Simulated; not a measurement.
# AlGaAs2: a frozen normal mode, part 2 of 2

The task, for AlGaAs2: freeze in mode 4 at growing amplitude.

DFT PBEsol, scalar-relativistic, plane waves, PAW. The steps go on from the part before.

## 9. x = 0.125 Å

File input.yaml:

```yaml
crystal:
  lattice:
    - [2.0056614335, 1.1579691685, 6.5458783057]
    - [-2.0056614335, 1.1579691685, 6.5458783057]
    - [0.0, -2.3159383371, 6.5458783057]
  atoms:
    - { symbol: Al, position: [1.0305097826, 0.9690079774, 0.99975888] }
    - { symbol: Ga, position: [0.4775261352, 0.5227317648, 0.50012895] }
    - { symbol: As, position: [0.1036425878, 0.1460458922, 0.12484424] }
    - { symbol: As, position: [0.6564307198, 0.5941071402, 0.62526893] }
basis:
  ecutwfc: 420
kpoints:
  mp_grid: { grid: [12, 12, 12] }
hamiltonian:
  xc: pbesol
scf:
  occupations: { method: gaussian, width: 0.05 }
output:
  forces: true
  stress: true
  eigenvalues: true
  write_density: true
  write_potential: true
  elf: true
  volumetric_format: npy
```

Command:

```
$ dft run input.yaml --threads 2 --pin off --max-ram 5120MiB --backend cpu --events-out ev --progress --plain --runs-dir out
```

Standard output:

```text
Warning: RAYON_NUM_THREADS=2 ignored (pool sized by the plan → 2); use --threads N
basis.fft_grid_basis auto: the FFT boxes are laid along the combinations [[1, -1, 0], [0, 1, 0], [0, -1, 1]] of the cell's own vectors, 4.011, 6.943 and 4.011 Å long. The dense box has 27×48×27 points. Along the cell's own vectors, as sized, it would have 48×48×48, 3.16 times as many. basis.fft_grid_basis: typed keeps the cell's own vectors: state it where this run's energies or levels are differenced outside the engine with another run's, or held beside a run that keeps those vectors. Those combinations have planes normal to reciprocal vector 3, as the cell's own vectors have. Each planar average written beside output.write_density, output.write_potential has a row for each plane of the box: 27. The volumetric files lie along those combinations, not along the cell's own vectors: a cube or XSF file states them, and fields.json those of NumPy files.
Engine: dft, x86_64-unknown-linux-gnu
Pseudopotentials: kind: paw
Pseudopotential: Al, paw, valence charge 3, recommended cutoff 420 eV (normal), Al.paw
Pseudopotential: Ga, paw, valence charge 13, recommended cutoff 420 eV (normal), Ga.paw
Pseudopotential: As, paw, valence charge 15, recommended cutoff 420 eV (normal), As.paw
Functional definition: PBEsol
  exchange = pbesol_x
  correlation = pbesol_c
Crystal: 4 atoms, lattice volume = 91.217 Å³
Basis set: ecut = 420 eV, 1779 PW (Γ), FFT grids on a1−a2, a2, −a2+a3, exchange–correlation on 54×96×54 points (8 copies of the dense FFT grid, shifted against one another)
Bands: 28, of which v1, the nominal top of the filled ones, is band 23 counted from 1 (22 counted from 0)
Symmetry: 1 space group operations
Space group: P1 (ITA 1), of the structure as read, at distance tolerance 4.5e-5 Å
k-points: 868 of 1728 (time reversal used)
Non-local potential: Al, projectors of the file, l = 0: 2, l = 1: 2, l = 2: 1
Non-local potential: Ga, projectors of the file, l = 0: 2, l = 1: 2, l = 2: 3, l = 3: 1
Non-local potential: As, projectors of the file, l = 0: 2, l = 1: 2, l = 2: 3, l = 3: 1
PAW form: soft (Blöchl's): semilocal exchange-correlation on the pseudo side does not see the compensation charge
PAW frozen core: Al, regenerated for the run's functional, and the local potential with it (the file was generated under x = pbe(κ = 0.804, μ = 0.2195149727645171), c = pbe(β = 0.06672455060314922))
PAW frozen core: Ga, regenerated for the run's functional, and the local potential with it (the file was generated under x = pbe(κ = 0.804, μ = 0.2195149727645171), c = pbe(β = 0.06672455060314922))
PAW frozen core: As, regenerated for the run's functional, and the local potential with it (the file was generated under x = pbe(κ = 0.804, μ = 0.2195149727645171), c = pbe(β = 0.06672455060314922))
PAW one-centre angular grid: Al, 110 points (default); XC on 64 Gauss nodes
PAW one-centre angular grid: Ga, 590 points (default); XC on 64 Gauss nodes
PAW one-centre angular grid: As, 590 points (default); XC on 64 Gauss nodes
Initial density: superposition of atomic densities (neutral atoms: chi_scale 0, normalization atom), corrected by the library's trained network
Initial wavefunctions: pseudopotential atomic-orbital guess
Functional: x = pbesol(κ = 0.804, μ = 0.12345679012345678), c = pbesol(β = 0.046)
SCF iter   1: F=—  HF=-13895.275583 eV  |F-HF|=—  |Δ(HF+E_count)|=         —  Δρ=3.03e-3  dr2=1.57e-2  ethr=1.77e-3  ⟨swp⟩=6.2  Hψ=106513  notcnv=0
preconditioner: auto → Resta (q_TF=auto, 2.434 Å⁻¹)  ε∞=3.5  [insulator: Δε(μ)=0.757 eV  Ē_g=12.468 eV  σ=0.050 eV  W_gap=1.00  n_scr=28 (ndim 8)  ℏωp=19.8 eV  f_vac=0.037  D(μ)=0.00/eV (n_scr^D=0)  ε∞_Penn≈3.5]
SCF iter   2: F=—  HF=-13895.270399 eV  |F-HF|=—  |Δ(HF+E_count)|=   5.18e-3  Δρ=1.64e-3  dr2=4.08e-3  ethr=3.40e-5  ⟨swp⟩=2.2  Hψ=50000  notcnv=0  defer=179
SCF iter   3: F=—  HF=-13895.269826 eV  |F-HF|=—  |Δ(HF+E_count)|=   5.74e-4  Δρ=5.65e-4  dr2=4.40e-4  ethr=8.87e-6  ⟨swp⟩=2.0  Hψ=34702  notcnv=0  defer=179
SCF iter   4: F=—  HF=-13895.269813 eV  |F-HF|=—  |Δ(HF+E_count)|=   1.28e-5  Δρ=2.35e-4  dr2=7.22e-5  ethr=9.57e-7  ⟨swp⟩=2.0  Hψ=34720  notcnv=0  defer=179
SCF iter   5: F=—  HF=-13895.269795 eV  |F-HF|=—  |Δ(HF+E_count)|=   1.79e-5  Δρ=1.10e-4  dr2=9.89e-6  ethr=1.57e-7  ⟨swp⟩=2.0  Hψ=34765  notcnv=0  defer=214
SCF iter   6: F=—  HF=-13895.269806 eV  |F-HF|=—  |Δ(HF+E_count)|=   1.12e-5  Δρ=1.99e-5  dr2=3.62e-7  ethr=2.15e-8  ⟨swp⟩=2.0  Hψ=34749  notcnv=0  defer=234
SCF iter   7: F=-13895.269807 eV  HF=-13895.269807 eV  |F-HF|=2.17e-8  |Δ(HF+E_count)|=   4.12e-7  Δρ=5.72e-6  dr2=2.81e-8  ethr=2.17e-10  ⟨swp⟩=12.1  Hψ=214628  notcnv=0
SCF 1 converged in 7 iterations: F = -13895.269807 eV  dr2 = 2.81e-8
SCF converged after 7 iterations
Free energy (F): -13895.269807 eV
Harris-Foulkes:  -13895.269807 eV  (|F-HF|=2.17e-8)
Internal energy: -13895.269807 eV  (E = F + TS)
E sigma→0 (E₀):  -13895.269807 eV
Fermi energy:    7.478608 eV
--- Per-component energies (eV) ---
  E_band       = -595.362681
  E_kinetic    = 345.597590
  E_local      = -6397.254868  (includes V_loc(G=0)·N_el)
  E_nonlocal   = -899.810507
  E_hartree    = 3277.892913
  E_xc         = -264.970769
  E_vxc        = -245.435299  (∫ρ·V_xc dr)
  E_paw        = -5991.148687  (= ΣΔE_a)
  E_vpaw       = 45.760954  (= ΣTr[D̂ρ^β])
  E_aug_tail   = -0.000115  (compensation charges beyond the density's cutoff)
  E_ewald      = -3968.390338
  E_core_change = 2.814974  (= ΣΔE_core)
  E_smearing   = -0.000000  (= −TS)
  E_closure    = 0.000000  (closes the sum)
  Σ components = -13895.269807   (vs F -13895.269807, Δ=0.00e0)
--- Forces (eV/Å), atoms counted from 1 ---
  atom   1  Al    -0.05198312    -0.00213356     0.03246241
  atom   2  Ga     0.09690978    -0.00422663     0.05323813
  atom   3  As     0.09930574     0.00410291    -0.00871437
  atom   4  As    -0.14423041     0.00225677    -0.07699837
  max |Σ_I F_I| component: 1.22e-5 eV/Å
--- Stress (GPa, compression-positive) ---
       -0.243040      -0.050426      -0.024187
       -0.050429      -0.115435      -0.031383
       -0.024185      -0.031376      -0.415354
  P = ⅓ Tr σ = -0.2579 GPa (-2.579 kbar)
--- Band table (eV; the first three rows and the last of 868) ---
  k-point 0: bands = ["-27.8064", "-27.8052", "-27.7832", "-27.7813", "-27.7783", "-27.6523", "-27.6406", "-27.6393", "-27.6234", "-27.6209", "-7.5387", "-7.4932", "-7.4889", "-7.4275", "-7.4267", "-5.2128", "-3.6154", "0.9863", "6.0642", "6.0930", "7.0418", "7.0584", "7.0822", "7.8750", "8.9164", "11.0232", "11.0322", "11.0690"]
  k-point 1: bands = ["-27.8063", "-27.8052", "-27.7832", "-27.7812", "-27.7783", "-27.6522", "-27.6406", "-27.6393", "-27.6233", "-27.6208", "-7.5390", "-7.4942", "-7.4881", "-7.4280", "-7.4271", "-5.1438", "-3.5724", "1.0386", "5.4961", "5.9668", "6.2050", "6.8743", "6.9690", "8.6531", "9.4269", "10.9066", "11.2624", "11.2907"]
  k-point 2: bands = ["-27.8062", "-27.8051", "-27.7833", "-27.7811", "-27.7783", "-27.6521", "-27.6407", "-27.6393", "-27.6232", "-27.6207", "-7.5415", "-7.4972", "-7.4839", "-7.4304", "-7.4265", "-4.9412", "-3.4527", "1.1744", "4.4845", "4.9810", "5.7739", "6.4826", "6.6318", "9.3953", "10.0116", "10.6706", "11.6258", "11.8842"]
  k-point 867: bands = ["-27.8064", "-27.8052", "-27.7832", "-27.7813", "-27.7783", "-27.6523", "-27.6406", "-27.6393", "-27.6234", "-27.6209", "-7.5401", "-7.4933", "-7.4890", "-7.4274", "-7.4267", "-4.7285", "-4.4133", "3.0070", "3.6336", "6.3111", "6.3678", "6.5914", "6.6899", "8.6254", "9.3490", "11.4990", "11.6545", "11.9117"]
```

It took 98 s on 2 threads of Intel Xeon Platinum 8124M at 3.00GHz (Skylake/Cascade Lake), shared host; peak memory 1.7 GiB.

Density in a lattice plane of the grid's cell (edges 4.01 and 4.01 Å, at 0.375 of the third edge), which holds As.

Values in e/Å³, 12 rows by 12 columns:
```
 0.34  0.78  1.49  1.38  0.67  0.33  0.15  0.07  0.04  0.04  0.07  0.15
 0.15  0.30  0.48  0.56  0.47  0.29  0.15  0.07  0.04  0.03  0.04  0.07
 0.08  0.16  0.27  0.36  0.36  0.26  0.16  0.08  0.04  0.03  0.03  0.04
 0.07  0.11  0.19  0.28  0.33  0.28  0.19  0.11  0.07  0.05  0.04  0.05
 0.09  0.12  0.17  0.28  0.40  0.41  0.28  0.17  0.12  0.09  0.08  0.08
 0.18  0.18  0.20  0.28  0.45  0.58  0.47  0.28  0.20  0.18  0.18  0.18
 0.42  0.36  0.30  0.30  0.38  0.54  0.54  0.38  0.29  0.30  0.35  0.41
 1.37  0.95  0.56  0.39  0.33  0.36  0.40  0.36  0.33  0.40  0.57  0.96
 7.51  7.67  2.53  0.67  0.38  0.27  0.25  0.25  0.27  0.38  0.67  2.22
12.29 25.72 13.37  2.17  0.51  0.27  0.18  0.15  0.18  0.27  0.53  2.14
 5.54 22.74 21.36  5.39  0.74  0.30  0.15  0.10  0.10  0.16  0.31  0.91
 0.94  4.58  8.38  4.45  0.91  0.34  0.15  0.08  0.06  0.08  0.15  0.34
```
Columns run along the first of these edges and rows up along the second, over one cell in 12 and 12 even steps from the bottom left corner. Atoms in the plane (fractional): As at (0.10, 0.12).

ELF in the same plane.

Values, 12 rows by 12 columns:
```
0.60 0.64 0.62 0.63 0.64 0.59 0.44 0.19 0.06 0.07 0.20 0.45
0.46 0.63 0.71 0.73 0.71 0.64 0.45 0.19 0.05 0.03 0.06 0.20
0.21 0.44 0.61 0.67 0.67 0.60 0.43 0.20 0.07 0.03 0.03 0.07
0.13 0.24 0.36 0.38 0.38 0.38 0.35 0.24 0.13 0.08 0.07 0.08
0.25 0.28 0.29 0.27 0.27 0.27 0.27 0.28 0.27 0.26 0.26 0.25
0.50 0.49 0.41 0.29 0.26 0.26 0.26 0.28 0.41 0.51 0.52 0.50
0.60 0.64 0.64 0.45 0.28 0.26 0.26 0.28 0.45 0.67 0.66 0.61
0.58 0.62 0.69 0.70 0.45 0.28 0.26 0.28 0.46 0.72 0.72 0.64
0.33 0.33 0.54 0.70 0.70 0.45 0.29 0.28 0.45 0.72 0.72 0.58
0.22 0.20 0.25 0.56 0.68 0.61 0.39 0.28 0.38 0.64 0.70 0.58
0.40 0.21 0.18 0.39 0.62 0.61 0.43 0.23 0.23 0.45 0.63 0.63
0.61 0.43 0.30 0.42 0.60 0.57 0.44 0.20 0.10 0.20 0.46 0.60
```
Columns run along the first of these edges and rows up along the second, over one cell in 12 and 12 even steps from the bottom left corner. Atoms in the plane (fractional): As at (0.10, 0.12).

Both are smooth fields of the valence electrons: close to the nuclei they are not physical.

Outside the cores ELF peaks at 0.92 on the Al–As line, 1.0 Å from Al; 0.77 on the As–Ga line, 1.1 Å from As.

## 10. At x = 0.075 Å

File input.yaml:

```yaml
crystal:
  lattice:
    - [2.0056614335, 1.1579691685, 6.5458783057]
    - [-2.0056614335, 1.1579691685, 6.5458783057]
    - [0.0, -2.3159383371, 6.5458783057]
  atoms:
    - { symbol: Al, position: [1.0182094216, 0.9813083384, 0.99975888] }
    - { symbol: Ga, position: [0.4865672611, 0.5136906389, 0.50012895] }
    - { symbol: As, position: [0.1121232487, 0.1375652313, 0.12484424] }
    - { symbol: As, position: [0.6439660039, 0.6065718561, 0.62526893] }
basis:
  ecutwfc: 420
kpoints:
  mp_grid: { grid: [12, 12, 12] }
hamiltonian:
  xc: pbesol
scf:
  occupations: { method: gaussian, width: 0.05 }
output:
  forces: true
  stress: true
  eigenvalues: true
```

Command:

```
$ dft run input.yaml --threads 2 --pin off --max-ram 5120MiB --backend cpu --events-out ev --progress --plain --runs-dir out
```

Standard output, shortened:

```text
Warning: RAYON_NUM_THREADS=2 ignored (pool sized by the plan → 2); use --threads N
[...]
[... 5 set-up lines as earlier in the session ...]
[...]
Crystal: 4 atoms, lattice volume = 91.217 Å³
Basis set: ecut = 420 eV, 1779 PW (Γ), FFT grids on a1−a3, a2−a3, a3, exchange–correlation on 54×54×96 points (8 copies of the dense FFT grid, shifted against one another)
Bands: 28, of which v1, the nominal top of the filled ones, is band 23 counted from 1 (22 counted from 0)
[... 2 set-up lines as earlier in the session ...]
k-points: 868 of 1728 (time reversal used)
[...]
SCF iter   1: F=—  HF=-13895.288864 eV  |F-HF|=—  |Δ(HF+E_count)|=         —  Δρ=3.05e-3  dr2=1.60e-2  ethr=1.77e-3  ⟨swp⟩=6.2  Hψ=106460  notcnv=0
[...]
SCF iter   7: F=-13895.283006 eV  HF=-13895.283006 eV  |F-HF|=3.03e-8  |Δ(HF+E_count)|=   4.74e-7  Δρ=5.97e-6  dr2=2.95e-8  ethr=2.17e-10  ⟨swp⟩=5.7  Hψ=103230  notcnv=0
[...]
SCF converged after 7 iterations
Free energy (F): -13895.283006 eV
[...]
E sigma→0 (E₀):  -13895.283006 eV
Fermi energy:    7.475441 eV
[...]
--- Forces (eV/Å), atoms counted from 1 ---
  atom   1  Al    -0.03038401    -0.00076764     0.00482275
  atom   2  Ga     0.05724108    -0.00152536     0.02348847
  atom   3  As     0.05806765     0.00148371     0.02183296
  atom   4  As    -0.08492381     0.00080926    -0.05015751
[...]
--- Stress (GPa, compression-positive) ---
       -0.181588      -0.029539      -0.015283
       -0.029541      -0.135945      -0.011257
       -0.015282      -0.011249      -0.211485
  P = ⅓ Tr σ = -0.1763 GPa (-1.763 kbar)
--- Band table (eV; the first three rows and the last of 868) ---
[... band rows left out ...]
[...]
```

It took 74 s on 2 threads of Intel Xeon Platinum 8124M at 3.00GHz (Skylake/Cascade Lake), shared host; peak memory 1.8 GiB.

## 11. x = 0.025 Å

File input.yaml:

```yaml
crystal:
  lattice:
    - [2.0056614335, 1.1579691685, 6.5458783057]
    - [-2.0056614335, 1.1579691685, 6.5458783057]
    - [0.0, -2.3159383371, 6.5458783057]
  atoms:
    - { symbol: Al, position: [1.0059090605, 0.9936086995, 0.99975888] }
    - { symbol: Ga, position: [0.495608387, 0.504649513, 0.50012895] }
    - { symbol: As, position: [0.1206039096, 0.1290845704, 0.12484424] }
    - { symbol: As, position: [0.631501288, 0.619036572, 0.62526893] }
basis:
  ecutwfc: 420
kpoints:
  mp_grid: { grid: [12, 12, 12] }
hamiltonian:
  xc: pbesol
scf:
  occupations: { method: gaussian, width: 0.05 }
output:
  forces: true
  stress: true
  eigenvalues: true
```

Command:

```
$ dft run input.yaml --threads 2 --pin off --max-ram 5120MiB --backend cpu --events-out ev --progress --plain --runs-dir out
```

Standard output, shortened:

```text
[...]
SCF converged after 7 iterations
Free energy (F): -13895.289502 eV
[...]
E sigma→0 (E₀):  -13895.289502 eV
Fermi energy:    7.477583 eV
[...]
--- Forces (eV/Å), atoms counted from 1 ---
  atom   1  Al    -0.00998779    -0.00008567    -0.00938054
  atom   2  Ga     0.01892255    -0.00016984     0.00817857
  atom   3  As     0.01909459     0.00016502     0.03750233
  atom   4  As    -0.02802916     0.00009051    -0.03631375
[...]
--- Stress (GPa, compression-positive) ---
       -0.151422      -0.009725      -0.005221
       -0.009726      -0.146370      -0.001250
       -0.005221      -0.001241      -0.106001
  P = ⅓ Tr σ = -0.1346 GPa (-1.346 kbar)
--- Band table (eV; the first three rows and the last of 868) ---
  k-point 0: bands = ["-27.8027", "-27.8025", "-27.7794", "-27.7784", "-27.7774", "-27.6532", "-27.6410", "-27.6408", "-27.6234", "-27.6229", "-7.5405", "-7.4913", "-7.4905", "-7.4264", "-7.4263", "-5.2185", "-3.6168", "0.9689", "6.0672", "6.0731", "7.0494", "7.0708", "7.0719", "7.8817", [...]
[...]
```

Wall time 74 s (2 threads of Intel Xeon Platinum 8124M at 3.00GHz (Skylake/Cascade Lake), shared host); peak memory 1.8 GiB.

## 12. The scan collected

All points in order; energies are free energies above the reference cell:

| x (Å) | ΔE (meV/cell) | force along the mode (eV/Å) | pressure (GPa) | gap on the mesh (eV) |
| --- | --- | --- | --- | --- |
| -0.200 | 53.8 | 0.558 | -0.4 | 0.74 |
| -0.100 | 13.0 | 0.264 | -0.2 | 0.80 |
| 0.000 | 0.0 | 0.000 | -0.1 | 0.81 |
| 0.025 | 0.8 | -0.065 | -0.1 | 0.81 |
| 0.050 | 3.2 | -0.130 | -0.2 | 0.81 |
| 0.075 | 7.3 | -0.196 | -0.2 | 0.81 |
| 0.125 | 20.5 | -0.333 | -0.3 | 0.79 |
| 0.150 | 29.7 | -0.405 | -0.3 | 0.78 |
| 0.175 | 40.8 | -0.480 | -0.4 | 0.76 |

Not run, since symmetry makes them alike: 0.200 repeats -0.200, -0.150 repeats 0.150, 0.100 repeats -0.100, -0.050 repeats 0.050. Energy, pressure and gap are the same there.

## 13. What came out

This closing draws on all 2 parts.

| quantity | value |
| --- | --- |
| harmonic wavenumber of the mode | 64 cm⁻¹ |
| the same from the force at an amplitude of 0.025 Å | 64 cm⁻¹ |

In words: The force at the smallest amplitude gives 64 cm⁻¹ against 64 cm⁻¹ from the phonon run, so the curve is close to a parabola there. The undisturbed cell stays the lowest of the sampled points. The gap on the mesh stays between 0.74 and 0.81 eV.
